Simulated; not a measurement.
# NbP2: tests of the settings

Aim, for NbP2: see how the k-point mesh moves the results.

Method: DFT PBEsol, scalar-relativistic, plane waves, PAW.

1 further run of the same task is left out (set aside as unsound or not needed). Runs told in other sessions of the task aren't counted.

### Step 1. The starting structure

It takes space group C2/m (No. 12, monoclinic). Conventional cell: a = 8.888 Å, b = 3.304 Å, c = 7.578 Å, α = 90.00°, β = 119.07°, γ = 90.00°. Nb (site symmetry m) is surrounded by 8 P at 2.59 to 2.64 Å. P (site symmetry m) is surrounded by 5 Nb at 2.61 to 2.64 Å. Around P (site symmetry m) lie 1 P at 2.19 Å and 3 Nb at 2.59 Å.

Structure file:

```
CELL_PARAMETERS angstrom
4.44400 -1.65186 0.00000
4.44400 1.65186 0.00000
-3.68224 0.00000 6.62289
ATOMIC_POSITIONS crystal
Nb 0.84015 0.84015 0.79883
Nb 0.15985 0.15985 0.20117
P 0.59729 0.59729 0.90152
P 0.40271 0.40271 0.09848
P 0.13268 0.13268 0.52639
P 0.86732 0.86732 0.47361
```

Source of the structure: the Materials Project (structure only). It is taken as it stands there.

### Step 2. The base input

Contents of input.yaml:

```yaml
crystal:
  lattice:
    - [4.4440017392, -1.6518649596, 0.0]
    - [4.4440017392, 1.6518649596, 0.0]
    - [-3.6822424675, 0.0, 6.6228937678]
  atoms:
    - { symbol: Nb, position: [0.84014981, 0.84014981, 0.79883344] }
    - { symbol: Nb, position: [0.15985019, 0.15985019, 0.20116656] }
    - { symbol: P, position: [0.59729157, 0.59729157, 0.90151873] }
    - { symbol: P, position: [0.40270843, 0.40270843, 0.09848127] }
    - { symbol: P, position: [0.13267672, 0.13267672, 0.52639047] }
    - { symbol: P, position: [0.86732328, 0.86732328, 0.47360953] }
basis:
  ecutwfc: 420
kpoints:
  mp_grid: { grid: [12, 12, 6] }
hamiltonian:
  xc: pbesol
scf:
  occupations: { method: gaussian, width: 0.1 }
output:
  forces: true
  stress: true
  eigenvalues: true
  populations: true
```

It was run beforehand and gave: -1992.6298 eV/atom at zero smearing, pressure -5.49 GPa, largest force 0.319 eV/Å, no gap on the mesh, in 6 SCF cycles and 60 s.

### Step 3. K-point mesh: 1×1×1

Changes to input.yaml since step 2:

```diff
@@ -15,3 +15,3 @@
 kpoints:
-  mp_grid: { grid: [12, 12, 6] }
+  mp_grid: { grid: [1, 1, 1] }
 hamiltonian:
@@ -24,2 +24 @@
   eigenvalues: true
-  populations: true
```

Launch:

```sh
> dft run input.yaml --threads 1 --pin off --max-ram 2560MiB --backend cpu --events-out ev --progress --plain --runs-dir out
```

Log (excerpt; [...] marks lines left out):

```text
Warning: RAYON_NUM_THREADS=1 ignored (pool sized by the plan → 1); use --threads N
[...]
Pseudopotentials: kind: paw
Pseudopotential: Nb, paw, valence charge 13, recommended cutoff 420 eV (normal), Nb.paw
Pseudopotential: P, paw, valence charge 5, recommended cutoff 420 eV (normal), P.paw
Functional definition: PBEsol
[...]
Crystal: 6 atoms, lattice volume = 97.236 Å³
Basis set: ecut = 420 eV, 1899 PW (Γ), exchange–correlation on 64×64×108 points (8 copies of the dense FFT grid, shifted against one another)
Bands: 29, of which v1, the nominal top of the filled ones, is band 23 counted from 1 (22 counted from 0)
Symmetry: 4 space group operations
Space group: C2/m (ITA 12), of the structure as read, at distance tolerance 4.6e-5 Å
k-points: 1
[...]
SCF iter   1: F=—  HF=-11951.257005 eV  |F-HF|=—  |Δ(HF+E_count)|=         —  Δρ=4.74e-2  dr2=4.24e0  ethr=1.77e-3  ⟨swp⟩=6.0  Hψ=141  notcnv=0
[...]
SCF iter   8: F=-11950.237845 eV  HF=-11950.237845 eV  |F-HF|=8.24e-10  |Δ(HF+E_count)|=   6.12e-8  Δρ=2.77e-6  dr2=9.93e-9  ethr=2.17e-10  ⟨swp⟩=5.0  Hψ=118  notcnv=0
[...]
SCF converged after 8 iterations
Free energy (F): -11950.237845 eV
[...]
E sigma→0 (E₀):  -11950.237845 eV
Entropy (-TS):   -0.000000 eV (-0.000 meV/atom)
Fermi energy:    12.901221 eV
[...]
--- Forces (eV/Å), atoms counted from 1 ---
  atom   1  Nb     2.76889345     0.00000000    -0.68527594
  atom   2  Nb    -2.76889345     0.00000000     0.68527594
  atom   3  P      0.15348946     0.00000000     1.52319785
  atom   4  P     -0.15348946     0.00000000    -1.52319785
  atom   5  P      3.44752337     0.00000000     1.86042694
  atom   6  P     -3.44752337     0.00000000    -1.86042694
[...]
--- Stress (GPa, compression-positive) ---
       -9.107763       0.000000       0.178919
        0.000000       8.303117       0.000000
        0.178920       0.000000       5.891275
  P = ⅓ Tr σ = 1.6955 GPa (16.955 kbar)
--- Band table (eV) ---
[...]
```

It took 2.1 s on 1 thread of Intel Xeon Platinum 8259CL at 2.50GHz (Skylake/Cascade Lake), shared host; peak memory 0.36 GiB.

This run gives -1991.7063 eV/atom at zero smearing, pressure 1.70 GPa, largest force 3.917 eV/Å and a gap of 0.79 eV on the mesh.

### Step 4. K-point mesh: 2×2×1

Changes to input.yaml since step 3:

```diff
@@ -15,3 +15,3 @@
 kpoints:
-  mp_grid: { grid: [1, 1, 1] }
+  mp_grid: { grid: [2, 2, 1] }
 hamiltonian:
```

Launch:

```sh
> dft run input.yaml --threads 1 --pin off --max-ram 2560MiB --backend cpu --events-out ev --progress --plain --runs-dir out
```

Log (excerpt; [...] marks lines left out):

```text
Warning: RAYON_NUM_THREADS=1 ignored (pool sized by the plan → 1); use --threads N
[...]
Pseudopotentials: kind: paw
Pseudopotential: Nb, paw, valence charge 13, recommended cutoff 420 eV (normal), Nb.paw
Pseudopotential: P, paw, valence charge 5, recommended cutoff 420 eV (normal), P.paw
Functional definition: PBEsol
[...]
Crystal: 6 atoms, lattice volume = 97.236 Å³
Basis set: ecut = 420 eV, 1899 PW (Γ), exchange–correlation on 64×64×108 points (8 copies of the dense FFT grid, shifted against one another)
Bands: 29, of which v1, the nominal top of the filled ones, is band 23 counted from 1 (22 counted from 0)
Symmetry: 4 space group operations
Space group: C2/m (ITA 12), of the structure as read, at distance tolerance 4.6e-5 Å
k-points: 3 of 4
[...]
SCF iter   1: F=—  HF=-11955.516033 eV  |F-HF|=—  |Δ(HF+E_count)|=         —  Δρ=1.29e-2  dr2=4.82e-1  ethr=1.77e-3  ⟨swp⟩=6.0  Hψ=425  notcnv=0
[...]
SCF iter   7: F=-11955.434125 eV  HF=-11955.434125 eV  |F-HF|=9.09e-11  |Δ(HF+E_count)|=   2.40e-8  Δρ=2.73e-6  dr2=7.44e-9  ethr=2.17e-10  ⟨swp⟩=8.3  Hψ=393  notcnv=0
[...]
SCF converged after 7 iterations
Free energy (F): -11955.434125 eV
[...]
E sigma→0 (E₀):  -11955.434115 eV
Entropy (-TS):   -0.000019 eV (-0.003 meV/atom)
Fermi energy:    12.935292 eV
[...]
--- Forces (eV/Å), atoms counted from 1 ---
  atom   1  Nb     0.69480322     0.00000000     1.36083223
  atom   2  Nb    -0.69480322     0.00000000    -1.36083223
  atom   3  P      0.17953109     0.00000000    -0.45793108
  atom   4  P     -0.17953109     0.00000000     0.45793108
  atom   5  P      0.46264028     0.00000000    -0.17819928
  atom   6  P     -0.46264028     0.00000000     0.17819928
[...]
--- Stress (GPa, compression-positive) ---
       -5.913276       0.000000       3.052552
        0.000000      -6.438023       0.000000
        3.052552       0.000000      -4.822708
  P = ⅓ Tr σ = -5.7247 GPa (-57.247 kbar)
--- Band table (eV) ---
[...]
```

It took 2.7 s on 1 thread of Intel Xeon Platinum 8259CL at 2.50GHz (Skylake/Cascade Lake), shared host; peak memory 0.38 GiB.

Result: -1992.5724 eV/atom at zero smearing, pressure -5.72 GPa, largest force 1.528 eV/Å and a gap of 0.54 eV on the mesh.

### Step 5. K-point mesh: 4×4×2

Changes to input.yaml since step 4:

```diff
@@ -15,3 +15,3 @@
 kpoints:
-  mp_grid: { grid: [2, 2, 1] }
+  mp_grid: { grid: [4, 4, 2] }
 hamiltonian:
```

Launch:

```sh
> dft run input.yaml --threads 1 --pin off --max-ram 2560MiB --backend cpu --events-out ev --progress --plain --runs-dir out
```

Log (excerpt; [...] marks lines left out):

```text
Warning: RAYON_NUM_THREADS=1 ignored (pool sized by the plan → 1); use --threads N
[...]
Pseudopotentials: kind: paw
Pseudopotential: Nb, paw, valence charge 13, recommended cutoff 420 eV (normal), Nb.paw
Pseudopotential: P, paw, valence charge 5, recommended cutoff 420 eV (normal), P.paw
Functional definition: PBEsol
[...]
Crystal: 6 atoms, lattice volume = 97.236 Å³
Basis set: ecut = 420 eV, 1899 PW (Γ), exchange–correlation on 64×64×108 points (8 copies of the dense FFT grid, shifted against one another)
Bands: 29, of which v1, the nominal top of the filled ones, is band 23 counted from 1 (22 counted from 0)
Symmetry: 4 space group operations
Space group: C2/m (ITA 12), of the structure as read, at distance tolerance 4.6e-5 Å
k-points: 14 of 32
[...]
SCF iter   1: F=—  HF=-11955.760935 eV  |F-HF|=—  |Δ(HF+E_count)|=         —  Δρ=6.05e-3  dr2=3.28e-2  ethr=1.77e-3  ⟨swp⟩=6.2  Hψ=2003  notcnv=0
[...]
SCF iter   6: F=-11955.759378 eV  HF=-11955.759378 eV  |F-HF|=1.11e-9  |Δ(HF+E_count)|=   1.86e-8  Δρ=2.57e-6  dr2=7.84e-9  ethr=2.17e-10  ⟨swp⟩=6.8  Hψ=1652  notcnv=0
[...]
SCF converged after 6 iterations
Free energy (F): -11955.759378 eV
[...]
E sigma→0 (E₀):  -11955.757989 eV
Entropy (-TS):   -0.002779 eV (-0.463 meV/atom)
Fermi energy:    12.618383 eV
[...]
--- Forces (eV/Å), atoms counted from 1 ---
  atom   1  Nb     0.04317240     0.00000000     0.07400530
  atom   2  Nb    -0.04317240     0.00000000    -0.07400530
  atom   3  P      0.01566902     0.00000000    -0.07035666
  atom   4  P     -0.01566902     0.00000000     0.07035666
  atom   5  P      0.38903917     0.00000000    -0.03681544
  atom   6  P     -0.38903917     0.00000000     0.03681544
[...]
--- Stress (GPa, compression-positive) ---
       -5.041972       0.000000       0.202216
        0.000000      -5.856560       0.000000
        0.202216       0.000000      -5.302969
  P = ⅓ Tr σ = -5.4005 GPa (-54.005 kbar)
--- Band table (eV; the first three rows and the last of 14) ---
[...]
```

Wall time 4.3 s (1 thread of Intel Xeon Platinum 8259CL at 2.50GHz (Skylake/Cascade Lake), shared host); peak memory 0.42 GiB.

Read-out: -1992.6263 eV/atom at zero smearing, pressure -5.40 GPa, largest force 0.391 eV/Å and no gap on the mesh.

### Step 6. K-point mesh: 6×6×4

Changes to input.yaml since step 5:

```diff
@@ -15,3 +15,3 @@
 kpoints:
-  mp_grid: { grid: [4, 4, 2] }
+  mp_grid: { grid: [6, 6, 4] }
 hamiltonian:
```

Launch:

```sh
> dft run input.yaml --threads 1 --pin off --max-ram 2560MiB --backend cpu --events-out ev --progress --plain --runs-dir out
```

Log (excerpt; [...] marks lines left out):

```text
[...]
SCF converged after 6 iterations
Free energy (F): -11955.780386 eV
[...]
E sigma→0 (E₀):  -11955.779786 eV
Entropy (-TS):   -0.001200 eV (-0.200 meV/atom)
Fermi energy:    12.648536 eV
[...]
--- Forces (eV/Å), atoms counted from 1 ---
  atom   1  Nb     0.02928511     0.00000000     0.07353900
  atom   2  Nb    -0.02928511     0.00000000    -0.07353900
  atom   3  P     -0.02235588     0.00000000    -0.01425429
  atom   4  P      0.02235588     0.00000000     0.01425429
  atom   5  P      0.33611461     0.00000000     0.01484786
  atom   6  P     -0.33611461     0.00000000    -0.01484786
[...]
--- Stress (GPa, compression-positive) ---
       -4.584081       0.000000       0.180929
        0.000000      -6.212968       0.000000
        0.180929       0.000000      -5.669224
  P = ⅓ Tr σ = -5.4888 GPa (-54.888 kbar)
--- Band table (eV; the first three rows and the last of 47) ---
[...]
```

Run time: 9.3 s. Hardware: 1 thread of Intel Xeon Platinum 8259CL at 2.50GHz (Skylake/Cascade Lake), shared host; peak memory 0.47 GiB.

Read-out: -1992.6300 eV/atom at zero smearing, pressure -5.49 GPa, largest force 0.336 eV/Å and no gap on the mesh.

### Step 7. K-point mesh: 8×8×4

Changes to input.yaml since step 6:

```diff
@@ -15,3 +15,3 @@
 kpoints:
-  mp_grid: { grid: [6, 6, 4] }
+  mp_grid: { grid: [8, 8, 4] }
 hamiltonian:
```

Launch:

```sh
> dft run input.yaml --threads 1 --pin off --max-ram 2560MiB --backend cpu --events-out ev --progress --plain --runs-dir out
```

Log (excerpt; [...] marks lines left out):

```text
Warning: RAYON_NUM_THREADS=1 ignored (pool sized by the plan → 1); use --threads N
[...]
Pseudopotentials: kind: paw
Pseudopotential: Nb, paw, valence charge 13, recommended cutoff 420 eV (normal), Nb.paw
Pseudopotential: P, paw, valence charge 5, recommended cutoff 420 eV (normal), P.paw
Functional definition: PBEsol
[...]
Crystal: 6 atoms, lattice volume = 97.236 Å³
Basis set: ecut = 420 eV, 1899 PW (Γ), exchange–correlation on 64×64×108 points (8 copies of the dense FFT grid, shifted against one another)
Bands: 29, of which v1, the nominal top of the filled ones, is band 23 counted from 1 (22 counted from 0)
Symmetry: 4 space group operations
Space group: C2/m (ITA 12), of the structure as read, at distance tolerance 4.6e-5 Å
k-points: 78 of 256
[...]
SCF iter   1: F=—  HF=-11955.781552 eV  |F-HF|=—  |Δ(HF+E_count)|=         —  Δρ=6.30e-3  dr2=4.33e-2  ethr=1.77e-3  ⟨swp⟩=6.0  Hψ=11066  notcnv=0
[...]
SCF iter   6: F=-11955.778283 eV  HF=-11955.778283 eV  |F-HF|=1.30e-9  |Δ(HF+E_count)|=   1.84e-8  Δρ=2.65e-6  dr2=8.22e-9  ethr=2.17e-10  ⟨swp⟩=6.8  Hψ=9072  notcnv=0
[...]
SCF converged after 6 iterations
Free energy (F): -11955.778283 eV
[...]
E sigma→0 (E₀):  -11955.777621 eV
Entropy (-TS):   -0.001324 eV (-0.221 meV/atom)
Fermi energy:    12.645129 eV
[...]
--- Forces (eV/Å), atoms counted from 1 ---
  atom   1  Nb     0.00743378     0.00000000     0.08462508
  atom   2  Nb    -0.00743378     0.00000000    -0.08462508
  atom   3  P     -0.00230935     0.00000000     0.00104453
  atom   4  P      0.00230935     0.00000000    -0.00104453
  atom   5  P      0.31843898     0.00000000     0.03931843
  atom   6  P     -0.31843898     0.00000000    -0.03931843
[...]
--- Stress (GPa, compression-positive) ---
       -4.433169       0.000000       0.215604
        0.000000      -6.340710       0.000000
        0.215604       0.000000      -5.683559
  P = ⅓ Tr σ = -5.4858 GPa (-54.858 kbar)
--- Band table (eV; the first three rows and the last of 78) ---
[...]
```

Run time: 16 s. Hardware: 1 thread of Intel Xeon Platinum 8259CL at 2.50GHz (Skylake/Cascade Lake), shared host; peak memory 0.5 GiB.

Read-out: -1992.6296 eV/atom at zero smearing, pressure -5.49 GPa, largest force 0.321 eV/Å and no gap on the mesh.

### Step 8. K-point mesh: 10×10×6

Changes to input.yaml since step 7:

```diff
@@ -15,3 +15,3 @@
 kpoints:
-  mp_grid: { grid: [8, 8, 4] }
+  mp_grid: { grid: [10, 10, 6] }
 hamiltonian:
```

Launch:

```sh
> dft run input.yaml --threads 1 --pin off --max-ram 2560MiB --backend cpu --events-out ev --progress --plain --runs-dir out
```

Log (excerpt; [...] marks lines left out):

```text
[...]
SCF converged after 6 iterations
Free energy (F): -11955.779311 eV
[...]
E sigma→0 (E₀):  -11955.778584 eV
Entropy (-TS):   -0.001453 eV (-0.242 meV/atom)
Fermi energy:    12.649405 eV
[...]
--- Forces (eV/Å), atoms counted from 1 ---
  atom   1  Nb     0.02243848     0.00000000     0.09638542
  atom   2  Nb    -0.02243848     0.00000000    -0.09638542
  atom   3  P     -0.00443193     0.00000000    -0.00056387
  atom   4  P      0.00443193     0.00000000     0.00056387
  atom   5  P      0.31377691     0.00000000     0.02786209
  atom   6  P     -0.31377691     0.00000000    -0.02786209
[...]
--- Stress (GPa, compression-positive) ---
       -4.481921       0.000000       0.226369
        0.000000      -6.355781       0.000000
        0.226369       0.000000      -5.619061
  P = ⅓ Tr σ = -5.4856 GPa (-54.856 kbar)
--- Band table (eV; the first three rows and the last of 172) ---
[...]
```

Wall time 30 s (1 thread of Intel Xeon Platinum 8259CL at 2.50GHz (Skylake/Cascade Lake), shared host); peak memory 0.67 GiB.

Read-out: -1992.6298 eV/atom at zero smearing, pressure -5.49 GPa, largest force 0.315 eV/Å and no gap on the mesh.

### Step 9. K-point mesh set to 14×14×6

Changes to input.yaml since step 8:

```diff
@@ -15,3 +15,3 @@
 kpoints:
-  mp_grid: { grid: [10, 10, 6] }
+  mp_grid: { grid: [14, 14, 6] }
 hamiltonian:
@@ -24 +24,5 @@
   eigenvalues: true
+  write_density: true
+  write_potential: true
+  elf: true
+  volumetric_format: npy
```

Launch:

```sh
> dft run input.yaml --threads 1 --pin off --max-ram 2560MiB --backend cpu --events-out ev --progress --plain --runs-dir out
```

Log:

```text
[... 31 lines left out ...]
SCF 1 converged in 6 iterations: F = -11955.779075 eV  dr2 = 4.47e-8
SCF converged after 6 iterations
Free energy (F): -11955.779075 eV
Harris-Foulkes:  -11955.779075 eV  (|F-HF|=1.86e-8)
Internal energy: -11955.777305 eV  (E = F + TS)
E sigma→0 (E₀):  -11955.778190 eV
Entropy (-TS):   -0.001770 eV (-0.295 meV/atom)
Fermi energy:    12.631923 eV
--- Per-component energies (eV) ---
  E_band       = -154.033125
  E_kinetic    = 1072.711439
  E_local      = -2147.438477  (includes V_loc(G=0)·N_el)
  E_nonlocal   = 375.097454
  E_hartree    = 732.204345
  E_xc         = -596.160278
  E_vxc        = -672.084566  (∫ρ·V_xc dr)
  E_paw        = -8251.011477  (= ΣΔE_a)
  E_vpaw       = -246.724421  (= ΣTr[D̂ρ^β])
  E_aug_tail   = 0.000025  (compensation charges beyond the density's cutoff)
  E_ewald      = -3141.742139
  E_core_change = 0.561802  (= ΣΔE_core)
  E_smearing   = -0.001770  (= −TS)
  E_closure    = 0.000000  (closes the sum)
  Σ components = -11955.779075   (vs F -11955.779075, Δ=0.00e0)
--- Forces (eV/Å), atoms counted from 1 ---
  atom   1  Nb     0.02770408     0.00000000     0.09591436
  atom   2  Nb    -0.02770408     0.00000000    -0.09591436
  atom   3  P     -0.00630903     0.00000000    -0.00279477
  atom   4  P      0.00630903     0.00000000     0.00279477
  atom   5  P      0.31875043     0.00000000     0.02406764
  atom   6  P     -0.31875043     0.00000000    -0.02406764
  max |Σ_I F_I| component: 1.39e-17 eV/Å
--- Stress (GPa, compression-positive) ---
       -4.486804       0.000000       0.222635
        0.000000      -6.367129       0.000000
        0.222635       0.000000      -5.603250
  P = ⅓ Tr σ = -5.4857 GPa (-54.857 kbar)
--- Band table (eV; the first three rows and the last of 324) ---
  k-point 0: bands = ["-42.0662", "-42.0318", "-18.3978", "-18.2305", "-18.1910", "-18.1027", "-18.0663", "-18.0231", "-0.8767", "1.0963", "3.2183", "5.1084", "6.4442", "7.5744", "7.6194", "10.1330", "10.4216", "10.5992", "10.6553", "10.7193", "11.5333", "11.7579", "12.3969", "13.2589", "13.8663", "14.1846", "15.3404", "16.2261", "16.5040"]
  k-point 1: bands = ["-42.0661", "-42.0320", "-18.3934", "-18.2327", "-18.1907", "-18.1032", "-18.0658", "-18.0259", "-0.7959", "0.8961", "3.3366", "5.1094", "6.4913", "7.5824", "7.7716", "9.9945", "10.1816", "10.3621", "10.8073", "10.8391", "11.6968", "11.7081", "12.2045", "13.5638", "13.8396", "14.0567", "15.3838", "16.2793", "16.3572"]
  k-point 2: bands = ["-42.0658", "-42.0322", "-18.3840", "-18.2376", "-18.1900", "-18.1041", "-18.0649", "-18.0317", "-0.5758", "0.4792", "3.5204", "5.1065", "6.6971", "7.5265", "8.1120", "9.3453", "10.2676", "10.3324", "10.7702", "10.7751", "11.6086", "11.8904", "12.1438", "13.1325", "14.2363", "14.5334", "15.3995", "15.9410", "15.9496"]
  k-point 323: bands = ["-42.0656", "-42.0320", "-18.3952", "-18.2579", "-18.1898", "-18.1048", "-18.0657", "-18.0257", "0.6501", "1.1871", "1.9711", "2.7163", "7.0787", "7.0957", "10.2598", "10.4356", "10.6852", "10.6958", "10.8310", "11.4857", "11.8815", "11.9843", "12.6820", "13.1245", "14.0042", "14.1539", "14.7169", "15.6548", "15.6977"]
```

Run time: 72 s. Hardware: 1 thread of Intel Xeon Platinum 8259CL at 2.50GHz (Skylake/Cascade Lake), shared host; peak memory 0.89 GiB.

The maps below are laid out on this run's own conventional cell (a, b, c = 8.888, 3.304, 7.578 Å).

Density in a lattice plane of the grid's cell (edges 8.89 and 7.58 Å, at 0.000 of the third edge), which holds Nb and P.

Ten even steps from '0' (0.06 e/Å³) to '9' (5.10 e/Å³):
```
000000000000010011000110
000000000000100010014641
000000000000110110169961
000000000000000000399930
000000000000000000477300
000001000000000000121000
000111000000000000000110
111001000000000000001111
110001000000000000010001
111110000000000000010011
001100000000000000011100
000012100000000000010000
000377400000000000000000
003999300000000000000000
016996101101100000000000
014641001000100000000000
001100011001000000000000
000000001110001110000000
```
Columns run along the first of these edges and rows up along the second, over one cell in 24 and 18 even steps from the bottom left corner. Atoms in the plane (fractional): Nb at (0.84, 0.80), Nb at (0.16, 0.20), P at (0.60, 0.90), P at (0.40, 0.10), P at (0.13, 0.53), P at (0.87, 0.47).

ELF in the same plane.

Ten even steps from '0' (0.00) to '9' (0.90):
```
233211479853551048611232
132101366535820199337874
121001233358943996485583
110012333368889962772761
100146753345666412788622
423689862111111112443466
666668841000001222127998
895004621100002332279868
991027411210001211472019
886897223320000112640059
689972122210000014886666
466434421111111126898632
122688721466654335764100
116727726998886333321001
138558469934985333210012
147873399102853566310123
223211684015535897411233
322112578875257887521122
```
Columns run along the first of these edges and rows up along the second, over one cell in 24 and 18 even steps from the bottom left corner. Atoms in the plane (fractional): Nb at (0.84, 0.80), Nb at (0.16, 0.20), P at (0.60, 0.90), P at (0.40, 0.10), P at (0.13, 0.53), P at (0.87, 0.47).

Both are smooth fields of the valence electrons: close to the nuclei they are not physical.

Outside the cores ELF peaks at 0.93 on the P–Nb line, 0.9 Å from P; 0.93 in the shell around P, 0.7 Å from P; 0.90 on the P–P line, 1.1 Å from P.

Read-out: -1992.6297 eV/atom at zero smearing, pressure -5.49 GPa, largest force 0.320 eV/Å and no gap on the mesh.

[end of part 1 of 2]
